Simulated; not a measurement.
**TiTc: stress in a strained cell**

Aim: deform TiTc (equal xx and yy strain of -1 %) and compute stress, forces and field gradients with LAPW, PAW and all-electron datasets made for the crystal.

Method: DFT PBEsol, scalar-relativistic.

## Step 1: The system as given

Symmetry: Pm-3m, No. 221, cubic system. Conventional cell: a = 3.110 Å, b = 3.110 Å, c = 3.110 Å, α = 90.00°, β = 90.00°, γ = 90.00°. Ti (site symmetry m-3m) has 8 Tc at 2.69 Å as nearest neighbours. Tc (site symmetry m-3m) is surrounded by 8 Ti at 2.69 Å.

Structure file:

```cif
data_structure
_symmetry_space_group_name_H-M 'P 1'
_symmetry_Int_Tables_number 1
_cell_length_a 3.1100
_cell_length_b 3.1100
_cell_length_c 3.1100
_cell_angle_alpha 90.000
_cell_angle_beta 90.000
_cell_angle_gamma 90.000
_cell_volume 30.08
loop_
_atom_site_label
_atom_site_type_symbol
_atom_site_fract_x
_atom_site_fract_y
_atom_site_fract_z
_atom_site_occupancy
Ti1 Ti 0.50000 0.50000 0.50000 1
Tc1 Tc 0.00000 0.00000 0.00000 1
```

Atoms are numbered in the order of the input: Ti1, Tc2.

## Step 2: After the deformation

Space group Pm-3m before, P4/mmm after.

## Step 3: LAPW, all electrons

Input file input.yaml:

```yaml
crystal:
  lattice:
    - [3.0789, 0.0, 0.0]
    - [0.0, 3.0789, 0.0]
    - [0.0, 0.0, 3.11]
  atoms:
    - { symbol: Ti, position: [0.5, 0.5, 0.5] }
    - { symbol: Tc, position: [0.0, 0.0, 0.0] }
kpoints:
  mp_grid: { grid: [12, 12, 12] }
  band_path:
    path:
      - [0.0, 0.0, 0.0]
      - [0.0, 0.5, 0.0]
      - [0.5, 0.5, 0.0]
      - [0.0, 0.0, 0.0]
      - [0.0, 0.0, 0.5]
      - [0.0, 0.5, 0.5]
      - [0.5, 0.5, 0.5]
      - [0.0, 0.0, 0.5]
      - [0.0, 0.5, 0.0]
    npoints: 5
scf:
  occupations: { method: fermi_dirac, width: 0.08 }
hamiltonian:
  xc: pbesol
  pseudopotentials: { kind: all_electron, lapw: { basis_error: 0.00025 } }
output:
  forces: true
  stress: true
  eigenvalues: true
```

The run is started by

```
> dft run input.yaml --threads 1 --pin off --max-ram 3072MiB --backend cpu --events-out ev --progress --plain --runs-dir out
```

The program printed (excerpt; [...] marks lines left out):

```text
LAPW: plane waves up to 8.910 Å⁻¹, error target 2.5e-4 eV per atom; small_component_spin mean_spin; Ti in spheres of 1.327 Å, 12 of its electrons in bands, Dirac shells []; Tc in spheres of 1.349 Å, 31 of its electrons in bands, Dirac shells []
[...]
Pseudopotentials: kind: all_electron
Pseudopotential: Ti, LAPW, valence charge 12, Koelling and Harmon's equation, gaussian nucleus
Pseudopotential: Tc, LAPW, valence charge 31, Koelling and Harmon's equation, gaussian nucleus
Functional definition: PBEsol
[...]
Crystal: 2 atoms, lattice volume = 29.482 Å³
Basis set: ecut = 302.4964017614075 eV, 365 PW (Γ), exchange–correlation at level 2
Bands: 26, of which v1, the nominal top of the filled ones, is band 22 counted from 1 (21 counted from 0)
Symmetry: 16 space group operations
Space group: P4/mmm (ITA 123), of the structure as read, at distance tolerance 3.1e-5 Å
k-points: 196 of 1728
[...]
SCF iter   1: F=—  HF=-139775.221074 eV  |F-HF|=—  |Δ(HF+E_count)|=         —  Δρ=4.94e-2  dr2=1.15e0  ethr=2.68e-3  ⟨swp⟩=2.0  Hψ=32399  notcnv=0
[...]
the basis was enlarged: its passes take 1.5 MiB over the memory plan, 1 of 1 planned eigensolver slots
[...]
SCF iter  11: F=-139774.612305 eV  HF=-139774.612305 eV  |F-HF|=2.91e-10  |Δ(HF+E_count)|=   2.95e-8  Δρ=1.81e-6  dr2=8.98e-10  ethr=3.44e-10  ⟨swp⟩=2.0  Hψ=15663  notcnv=0
[...]
NSCF: frozen V_eff on 41 k-points
SCF converged after 11 iterations
Free energy (F): -139774.612305 eV
[...]
E sigma→0 (E₀):  -139774.595563 eV
Entropy (-TS):   -0.033484 eV (-16.742 meV/atom)
Fermi energy:    19.714243 eV
[...]
--- Forces (eV/Å), atoms counted from 1 ---
  atom   1  Ti    -0.00000000     0.00000000     0.00000000
  atom   2  Tc    -0.00000000     0.00000000     0.00000000
[...]
--- Stress (GPa, compression-positive) ---
       -3.445642      -0.000000       0.000000
       -0.000000      -3.445642      -0.000000
        0.000000      -0.000000      -5.690458
  P = ⅓ Tr σ = -4.1939 GPa (-41.939 kbar)
--- Band table (eV; the first three rows and the last of 196) ---
[...]
```

Wall time 32 s (1 thread of Intel Xeon 6975P-C (Granite Rapids), shared host); peak memory 0.82 GiB.

Result: pressure -4.19 GPa; no gap.

## Step 4: PAW with frozen cores

Input file input.yaml:

```yaml
crystal:
  lattice:
    - [3.0789, 0.0, 0.0]
    - [0.0, 3.0789, 0.0]
    - [0.0, 0.0, 3.11]
  atoms:
    - { symbol: Ti, position: [0.5, 0.5, 0.5] }
    - { symbol: Tc, position: [0.0, 0.0, 0.0] }
kpoints:
  mp_grid: { grid: [12, 12, 12] }
scf:
  occupations: { method: fermi_dirac, width: 0.08 }
hamiltonian:
  xc: pbesol
  pseudopotentials: { kind: paw }
output:
  forces: true
  stress: true
  eigenvalues: true
  efg: { contact_densities: true }
  write_density: true
  write_potential: true
  elf: true
  volumetric_format: npy
```

The run is started by

```
> dft run input.yaml --threads 1 --pin off --max-ram 3072MiB --backend cpu --events-out ev --progress --plain --runs-dir out
```

The program printed (excerpt; [...] marks lines left out):

```text
Tc: output.efg is read without spin–orbit coupling, which moves field gradients at and beside such atoms by some per cent and up to a factor of two; PAW files take it under magnetization.noncollinear and magnetization.spin_orbit
[...]
Pseudopotentials: kind: paw
Pseudopotential: Ti, paw, valence charge 12, recommended cutoff 420 eV (normal)
Pseudopotential: Tc, paw, valence charge 15, recommended cutoff 500 eV (normal)
[... 1 set-up line as earlier in the session ...]
[...]
Crystal: 2 atoms, lattice volume = 29.482 Å³
Basis set: ecut = 500 eV, 739 PW (Γ), exchange–correlation on 48×48×48 points (8 copies of the dense FFT grid, shifted against one another)
Bands: 18, of which v1, the nominal top of the filled ones, is band 14 counted from 1 (13 counted from 0)
[... 2 set-up lines as earlier in the session ...]
k-points: 196 of 1728
[...]
  atom   1  Ti     0.00000000    -0.00000000    -0.00000000
  atom   2  Tc    -0.00000000     0.00000000     0.00000000
[...]
--- Stress (GPa, compression-positive) ---
       -3.457790      -0.000000       0.000000
       -0.000000      -3.457790      -0.000000
        0.000000      -0.000000      -5.703104
  P = ⅓ Tr σ = -4.2062 GPa (-42.062 kbar)
--- PAW observables at the nuclei: V_zz in 10²¹ V/m², potentials from the cell's mean, atoms counted from 1 ---
  atom   1  Ti V_zz =    +0.078988   η = 0.0000   by run symmetry: allowed
            electrostatic potential = -2537.696648 V   contact ρ = 56646.148187 e/Å³
  atom   2  Tc V_zz =    +0.380206   η = 0.0000   by run symmetry: allowed
            electrostatic potential = -6581.345758 V   contact ρ = 681485.244173 e/Å³
--- Band table (eV; the first three rows and the last of 196) ---
  k-point 0: bands = ["-47.6474", "-37.6437", "-19.6830", "-19.6688", "-19.6688", "-13.9055", "-13.8941", "-13.8941", "11.8540", "14.2478", "14.2706", "18.0517", "18.0517", "18.1456", "20.8693", "20.9812", "22.6690", "22.6945"]
[...]
```

Run time: 5 s. Hardware: 1 thread of Intel Xeon 6975P-C (Granite Rapids), shared host; peak memory 0.46 GiB.

Read from it: pressure -4.21 GPa; no gap; Vzz Ti1 0.08 (η = 0.00), Tc2 0.38 (η = 0.00) (10²¹ V/m²).

Density in a lattice plane of the grid's cell (edges 3.08 and 3.11 Å, at 0.000 of the third edge), which holds Tc.

Ten even steps from '0' (0.19 e/Å³) to '9' (7.22 e/Å³):
```
999964210000000001246999
999853100000000000135899
877542100000000000124577
544321000000000000012344
221110000000000000001112
100000000000000000000000
000000000000000000000000
000000000000000000000000
000000000000000000000000
000000000000000000000000
000000000000000000000000
000000000000000000000000
000000000000000000000000
100000000000000000000000
221110000000000000001112
544321000000000000012344
877542100000000000124577
999853100000000000135899
999964210000000001246999
899974210000000001247999
```
Columns run along the first of these edges and rows up along the second, over one cell in 24 and 20 even steps from the bottom left corner. Atoms in the plane (fractional): Tc at (0.00, 0.00).

ELF in the same plane.

Ten even steps from ' ' (0.06) to '@' (0.74):
```
--++##@@@@%%**--::::--==++==--::::--**%%@@@@##++
**##%%@@@@%%++--::::--==++==--::::--++%%@@@@%%##
%%@@@@@@%%##==--::--==++++++==--::--==##%%@@@@@@
%%%%%%%%##++--------==++++++==--------++##%%%%%%
**++++++==--------==++++**++++==--------==++++++
------::::------====++++++++++====------::::----
::::::::------======================------::::::
::::------====++++==============++++====------::
========++++++++++====------====++++++++++======
++++++++++****++++==----------==++++****++++++++
========++++++++++====------====++++++++++======
::::------====++++==============++++====------::
::::::::------======================------::::::
------::::------====++++++++++====------::::----
**++++++==--------==++++**++++==--------==++++++
%%%%%%%%##++--------==++++++==--------++##%%%%%%
%%@@@@@@%%##==--::--==++++++==--::--==##%%@@@@@@
**##%%@@@@%%++--::::--==++==--::::--++%%@@@@%%##
--++##@@@@%%**--::::--==++==--::::--**%%@@@@##++
  ::++%%@@%%**--::..--======--..::--**%%@@%%++::
```
Columns run along the first of these edges and rows up along the second, over one cell in 24 and 20 even steps from the bottom left corner. Atoms in the plane (fractional): Tc at (0.00, 0.00).

Both are smooth fields of the valence electrons: close to the nuclei they are not physical.

The highest ELF values outside the cores: 0.47 between the atoms, 1.7 Å from Tc.

## Step 5: Datasets made for this crystal

Edit input.yaml of step 4 so:

```diff
@@ -14,3 +14,3 @@
   xc: pbesol
-  pseudopotentials: { kind: paw }
+  pseudopotentials: { kind: all_electron, datasets: crystal }
 output:
@@ -20,5 +20 @@
   efg: { contact_densities: true }
-  write_density: true
-  write_potential: true
-  elf: true
-  volumetric_format: npy
```

The run is started by

```
> dft run input.yaml --threads 1 --pin off --max-ram 3072MiB --backend cpu --events-out ev --progress --plain --runs-dir out
```

The program printed (excerpt; [...] marks lines left out):

```text
[...]
band count auto-derived: 21 (N_el = 27.0; filled up to band 14; 18 by the electrons, moments and atoms)
Tc: output.efg is read without spin–orbit coupling, which moves field gradients at and beside such atoms by some per cent and up to a factor of two; PAW files take it under magnetization.noncollinear and magnetization.spin_orbit
[...]
[... 1 set-up line as earlier in the session ...]
Pseudopotential: Ti, paw, valence charge 12, recommended cutoff 280 eV (normal), Koelling and Harmon's equation, gaussian nucleus
Pseudopotential: Tc, paw, valence charge 15, recommended cutoff 280 eV (normal), Koelling and Harmon's equation, gaussian nucleus
[... 1 set-up line as earlier in the session ...]
[...]
Crystal: 2 atoms, lattice volume = 29.482 Å³
Basis set: ecut = 280 eV, 305 PW (Γ), exchange–correlation on 36×36×36 points (8 copies of the dense FFT grid, shifted against one another)
[...]
  atom   1  Ti     0.00000000    -0.00000000    -0.00000000
  atom   2  Tc    -0.00000000     0.00000000     0.00000000
[...]
--- Stress (GPa, compression-positive) ---
       -3.442549      -0.000000       0.000000
       -0.000000      -3.442549      -0.000000
        0.000000      -0.000000      -5.687227
  P = ⅓ Tr σ = -4.1908 GPa (-41.908 kbar)
--- PAW observables at the nuclei: V_zz in 10²¹ V/m², potentials from the cell's mean, atoms counted from 1 ---
  atom   1  Ti V_zz =    +0.078663   η = 0.0000   by run symmetry: allowed
            electrostatic potential = -2536.229037 V   contact ρ = 56693.069883 e/Å³
  atom   2  Tc V_zz =    +0.370867   η = 0.0000   by run symmetry: allowed
            electrostatic potential = -6576.800447 V   contact ρ = 654282.134133 e/Å³
--- Band table (eV; the first three rows and the last of 196) ---
  k-point 0: bands = ["-46.2667", "-36.2626", "-18.3042", "-18.2898", "-18.2898", "-12.5261", "-12.5149", "-12.5149", "13.2344", "15.6285", "15.6513", "19.4332", "19.4332", "19.5272", "22.2510", "22.3629", "24.0497", "24.0752", "24.0752"]
[...]
```

Run time: 16 s. Hardware: 1 thread of Intel Xeon 6975P-C (Granite Rapids), shared host; peak memory 0.73 GiB.

In short: pressure -4.19 GPa; no gap; Vzz Ti1 0.08 (η = 0.00), Tc2 0.37 (η = 0.00) (10²¹ V/m²).

## Step 6: Stress and forces compared

Stress (GPa, compression positive):

```tsv
method	xx	yy	zz	yz	xz	xy
LAPW	-3.45	-3.45	-5.69	0.00	0.00	0.00
PAW	-3.46	-3.46	-5.70	0.00	0.00	0.00
crystal datasets	-3.44	-3.44	-5.69	0.00	0.00	0.00
```

| method | pressure (GPa) | Vzz Ti1 (10²¹ V/m²) | Vzz Tc2 (10²¹ V/m²) | SCF cycles, all passes |
| --- | --- | --- | --- | --- |
| LAPW | -4.19 | – | – | 11 |
| PAW | -4.21 | 0.08 | 0.38 | 6 |
| crystal datasets | -4.19 | 0.08 | 0.37 | 10 |

## Step 7: Results

| quantity | value |
| --- | --- |
| pressure | LAPW -4.19, PAW -4.21, crystal datasets -4.19 GPa |
| largest shear or deviatoric stress (LAPW) | 1.50 GPa |

The largest part of the stress beyond the pressure is 1.50 GPa in size, in the zz component; the atoms are carried along and not relaxed. No run of the undeformed cell stands beside it, so the pressure holds what the given cell had before the change. PAW: stress within 0.01 GPa of LAPW. Crystal datasets: stress within 0.01 GPa of LAPW.
